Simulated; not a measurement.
# LaHg2: response to strain, part 2 of 2

LaHg2 is deformed so: equal xx and yy strain of -1 %. What stress and forces result, by LAPW, PAW and all-electron datasets made for the crystal?

DFT PBEsol; a database cell (COD). «Crystal datasets» are all-electron PAW datasets made for this crystal. Earlier steps stand in the parts before.

## (5) All-electron PAW on datasets made for the crystal

input.yaml

```yaml
crystal:
  lattice:
    - [4.9104017136, 0.0, 0.0]
    - [-2.4552008568, 4.2525326267, 0.0]
    - [0.0, 0.0, 3.65]
  atoms:
    - { symbol: La, position: [0.0, 0.0, 0.0] }
    - { symbol: Hg, position: [0.3333333333, 0.6666666667, 0.45] }
    - { symbol: Hg, position: [0.6666666667, 0.3333333333, 0.55] }
kpoints:
  mp_grid: { grid: [10, 10, 11] }
scf:
  occupations: { method: fermi_dirac, width: 0.03 }
hamiltonian:
  xc: pbesol
  pseudopotentials: { kind: all_electron, datasets: crystal }
output:
  forces: true
  stress: true
  eigenvalues: true
  efg: { contact_densities: true }
```

Run with:

```sh
$ dft run input.yaml --threads 1 --pin off --max-ram 4096MiB --backend cpu --events-out ev --progress --plain --runs-dir out
```

Log:

```text
hamiltonian.pseudopotentials.datasets: crystal makes datasets for this crystal and solves the spheres of its atoms anew in each pass: cutoff 260.0 eV, the density's 1040.0 eV; for an error of 0.50 meV an atom under PBE, 1.5 meV for the cell; an energy difference from a run of another recipe may be off by several times the error for the cell, under r2SCAN by more, where some 0.1 meV an atom stays at smaller errors; La in spheres of 1.376 Å, 11 of its electrons in bands; Hg in spheres of 1.376 Å, 12 of its electrons in bands
band count auto-derived: 30 (N_el = 35.0; filled up to band 18; 22 by the electrons, moments and atoms)
La, Hg: output.efg is read without spin–orbit coupling, which moves field gradients at and beside such atoms by some per cent and up to a factor of two; PAW files take it under magnetization.noncollinear and magnetization.spin_orbit
Engine: dft
Pseudopotentials: kind: all_electron
Pseudopotential: La, paw, valence charge 11, recommended cutoff 260 eV (normal), Koelling and Harmon's equation, gaussian nucleus
Pseudopotential: Hg, paw, valence charge 12, recommended cutoff 260 eV (normal), Koelling and Harmon's equation, gaussian nucleus
Functional definition: PBEsol
  exchange = pbesol_x
  correlation = pbesol_c
Crystal: 3 atoms, lattice volume = 76.218 Å³
Basis set: ecut = 260 eV, 741 PW (Γ), exchange–correlation on 54×54×40 points (8 copies of the dense FFT grid, shifted against one another)
Bands: 30, of which v1, the nominal top of the filled ones, is band 18 counted from 1 (17 counted from 0)
Symmetry: 12 space group operations
Space group: P-3m1 (ITA 164), of the structure as read, at distance tolerance 4.2e-5 Å
k-points: 124 of 1100
Non-local potential: La, projectors of the file, l = 0: 2, l = 1: 2, l = 2: 1, l = 3: 2
Non-local potential: Hg, projectors of the file, l = 0: 1, l = 1: 1, l = 2: 2
PAW form: soft (Blöchl's): semilocal exchange-correlation on the pseudo side does not see the compensation charge
PAW one-centre angular grid: La, 590 points (default); XC on its mesh's 1849 points in the sphere
PAW one-centre angular grid: Hg, 590 points (default); XC on its mesh's 1813 points in the sphere
Initial density: superposition of atomic densities (neutral atoms: chi_scale 0, normalization atom)
Initial wavefunctions: pseudopotential atomic-orbital guess
Functional: x = pbesol(κ = 0.804, μ = 0.12345679012345678), c = pbesol(β = 0.046)
iter 1 solved again at ethr=1.43e-2 eV; its pass at ethr=1.00e-1 eV (dr2=5.00e0 eV) is discarded
SCF iter   1: F=—  HF=-1298391.176129 eV  |F-HF|=—  |Δ(HF+E_count)|=         —  Δρ=5.82e-2  dr2=4.99e0  ethr=1.43e-2  ⟨swp⟩=2.0  Hψ=20412  notcnv=0
preconditioner: auto → Kerker (q_TF=auto, 2.396 Å⁻¹)  [metal: Δε(μ)=0.005 eV  Ē_g=9.148 eV  σ=0.030 eV  W_gap=0.04  n_scr=20 (ndim 8)  ℏωp=24.4 eV  f_vac=0.000  D(μ)=4.41/eV (n_scr^D=44)]
SCF iter   2: F=—  HF=-1298390.311963 eV  |F-HF|=—  |Δ(HF+E_count)|=   8.64e-1  Δρ=2.79e-2  dr2=1.10e0  ethr=1.43e-2  ⟨swp⟩=2.0  Hψ=7446  notcnv=0
iter 3 solved again at ethr=1.04e-4 eV; its pass at ethr=3.16e-3 eV (dr2=3.62e-2 eV) is discarded
SCF iter   3: F=—  HF=-1298389.937294 eV  |F-HF|=—  |Δ(HF+E_count)|=   3.75e-1  Δρ=5.73e-3  dr2=3.50e-2  ethr=1.04e-4  ⟨swp⟩=3.2  Hψ=17496  notcnv=0  defer=26
SCF iter   4: F=—  HF=-1298389.958903 eV  |F-HF|=—  |Δ(HF+E_count)|=   2.16e-2  Δρ=4.05e-3  dr2=7.83e-3  ethr=9.99e-5  ⟨swp⟩=3.2  Hψ=9339  notcnv=0  defer=9
SCF iter   5: F=—  HF=-1298389.964087 eV  |F-HF|=—  |Δ(HF+E_count)|=   5.18e-3  Δρ=7.48e-4  dr2=3.41e-4  ethr=2.24e-5  ⟨swp⟩=3.1  Hψ=7248  notcnv=0  defer=9
SCF iter   6: F=—  HF=-1298389.966607 eV  |F-HF|=—  |Δ(HF+E_count)|=   2.52e-3  Δρ=2.49e-4  dr2=4.59e-5  ethr=9.74e-7  ⟨swp⟩=3.0  Hψ=8550  notcnv=0  defer=6
SCF iter   7: F=—  HF=-1298389.966625 eV  |F-HF|=—  |Δ(HF+E_count)|=   1.83e-5  Δρ=1.03e-4  dr2=9.24e-6  ethr=1.31e-7  ⟨swp⟩=3.0  Hψ=6468  notcnv=0  defer=4
SCF iter   8: F=—  HF=-1298389.966626 eV  |F-HF|=—  |Δ(HF+E_count)|=   7.63e-7  Δρ=2.16e-5  dr2=3.94e-7  ethr=2.64e-8  ⟨swp⟩=3.0  Hψ=6438  notcnv=0  defer=4
SCF iter   9: F=-1298389.966626 eV  HF=-1298389.966626 eV  |F-HF|=6.15e-8  |Δ(HF+E_count)|=   5.98e-8  Δρ=8.07e-6  dr2=5.69e-8  ethr=1.13e-9  ⟨swp⟩=3.3  Hψ=7038  notcnv=0  defer=3
SCF 1 converged in 9 iterations: F = -1298389.966629 eV  dr2 = 5.69e-8
  Residual-converged pass: ⟨swp⟩=4.2  Hψ=9392  notcnv=0  max |occ|·‖R‖ = 6.4e-6 eV (tolerance 6.5e-6 eV)  dr2=5.89e-8  dr2_onsite=6.59e-8  max |Δocc| = 2.0e-9
SCF converged after 9 iterations
Free energy (F): -1298389.966629 eV
Harris-Foulkes:  -1298389.966629 eV  (|F-HF|=6.15e-8)
Internal energy: -1298389.959328 eV  (E = F + TS)
E sigma→0 (E₀):  -1298389.962979 eV
Entropy (-TS):   -0.007301 eV (-2.434 meV/atom)
Past the cutoff: the bands carry plane waves up to 1.75 times it, of which those up to 1.5 times it add -0.000374 eV an atom, each by itself; the spheres take 0.000440 eV an atom off the energy for waves past 1.75 times it
By the cutoff:   a pressure is off by up to 0.007 GPa (1.2 times the spheres' own share and the shells' term, over an atom's volume, and 0.004 GPa: a bound that held against runs at twice the plane waves)
Past the cutoffs: a stress includes 0.0007 GPa for waves and charges beyond them, in addition to the slope of what the spheres take
In the spheres:  the bands' charges fall short by 6.7e-6 e at most (sound up to 1e-3)
Fermi energy:    18.367742 eV
--- Per-component energies (eV) ---
  The terms above E_closure are by the made datasets' own strengths, without shells solved beside the bands.
--- Forces (eV/Å), atoms counted from 1 ---
  atom   1  La     0.00000000    -0.00000000     0.00000000
  atom   2  Hg    -0.00000000    -0.00000000     0.29851262
  atom   3  Hg     0.00000000     0.00000000    -0.29851262
  max |Σ_I F_I| component: 5.55e-17 eV/Å
--- Stress (GPa, compression-positive) ---
        1.652419       0.000000       0.000000
       -0.000000       1.652419       0.000000
        0.000000       0.000000      -0.800008
  P = ⅓ Tr σ = 0.8349 GPa (8.349 kbar)
--- PAW observables at the nuclei: V_zz in 10²¹ V/m², potentials from the cell's mean, atoms counted from 1 ---
  atom   1  La V_zz =    +8.055473   η = 0.0000   by run symmetry: allowed
            electrostatic potential = -9878.276478 V   contact ρ = 2243579.900842 e/Å³
  atom   2  Hg V_zz =   +25.368103   η = 0.0000   by run symmetry: allowed
            electrostatic potential = -16792.630293 V   contact ρ = 14102850.500305 e/Å³
  atom   3  Hg V_zz =   +25.368103   η = 0.0000   by run symmetry: allowed
            electrostatic potential = -16792.630293 V   contact ρ = 14102850.500305 e/Å³
--- Band table (eV; the first three rows and the last of 124) ---
  k-point 0: bands = ["-14.5746", "1.6941", "1.6941", "2.1431", "9.7873", "10.6419", "10.6607", "10.6607", "10.7998", "10.7998", "11.1643", "11.3414", "11.3414", "11.6043", "11.6043", "17.3697", "17.3697", "17.9728", "18.1826", "19.9501", "19.9501", "20.1319", "20.2375", "20.2756", "20.2756", "20.8331", "22.1172"]
  k-point 1: bands = ["-14.5674", "1.7046", "1.7046", "2.0509", "9.8605", "10.6535", "10.6535", "10.7395", "10.7757", "10.7757", "11.2178", "11.3040", "11.3040", "11.6148", "11.6148", "17.4964", "17.4964", "18.0059", "18.3716", "19.9383", "19.9383", "20.0484", "20.2394", "20.2782", "20.2782", "20.8281", "21.7247"]
  k-point 2: bands = ["-14.5478", "1.7327", "1.7327", "1.8143", "10.0267", "10.6164", "10.6164", "10.7305", "10.7305", "11.0539", "11.2182", "11.2182", "11.3645", "11.6293", "11.6293", "17.8541", "17.8541", "18.0637", "18.7669", "19.7241", "19.8868", "19.8868", "20.2445", "20.2909", "20.2909", "20.8176", "21.0851"]
  k-point 123: bands = ["-14.4799", "1.1949", "1.7497", "1.7628", "10.1160", "10.3697", "10.3722", "10.4546", "11.0236", "11.0776", "11.5439", "11.7435", "11.7485", "12.1966", "13.6645", "14.0896", "17.7449", "17.8066", "18.6891", "19.9878", "19.9909", "20.0829", "20.1434", "20.2598", "20.3569", "20.3678", "21.9813"]
```

Run time: 73 s. Hardware: 1 thread of Arm Neoverse N1, shared host; peak memory 0.94 GiB.

Read from it: pressure 0.83 GPa; no gap; largest force 0.299 eV/Å; Vzz La1 8.06 (η = 0.00), Hg2 25.37 (η = 0.00) (10²¹ V/m²).

## (6) Side by side

Stress (GPa, compression positive):

| method | xx | yy | zz | yz | xz | xy |
| --- | --- | --- | --- | --- | --- | --- |
| LAPW | 1.65 | 1.65 | -0.80 | 0.00 | 0.00 | 0.00 |
| PAW | 1.63 | 1.63 | -0.82 | 0.00 | 0.00 | 0.00 |
| crystal datasets | 1.65 | 1.65 | -0.80 | 0.00 | 0.00 | 0.00 |

Forces (eV/Å):

```csv
atom,LAPW x,LAPW y,LAPW z,PAW x,PAW y,PAW z,crystal datasets x,crystal datasets y,crystal datasets z
La1,0.000,0.000,0.000,0.000,0.000,0.000,0.000,0.000,0.000
Hg2,0.000,0.000,0.299,0.000,0.000,0.299,0.000,0.000,0.299
Hg3,0.000,0.000,-0.299,0.000,0.000,-0.299,0.000,0.000,-0.299
```

| method | pressure (GPa) | largest force (eV/Å) | Vzz La1 (10²¹ V/m²) | Vzz Hg2 (10²¹ V/m²) | SCF cycles, by the record's count |
| --- | --- | --- | --- | --- | --- |
| LAPW | 0.83 | 0.299 | – | – | 9 |
| PAW | 0.82 | 0.299 | 8.05 | 25.56 | 6 |
| crystal datasets | 0.83 | 0.299 | 8.06 | 25.37 | 9 |

## (7) Summary of results

This closing draws on all 2 parts.

```
                                 quantity                                           value
                                 pressure  LAPW 0.83, PAW 0.82, crystal datasets 0.83 GPa
largest shear or deviatoric stress (LAPW)                                        1.63 GPa
```

**Reading.** The largest part of the stress beyond the pressure is 1.63 GPa in size, in the zz component; the atoms are carried along and not relaxed. No run of the undeformed cell stands beside it, so pressure and stress hold what the given cell had before the change, as far as its symmetry allows. PAW: stress within 0.02 GPa of LAPW, forces within 1 meV/Å. Crystal datasets: stress within 0.01 GPa of LAPW, forces within 1 meV/Å. Spin-orbit coupling is left out, though the cell holds Hg; in elements this heavy it can shift bands and gaps by tenths of an eV.
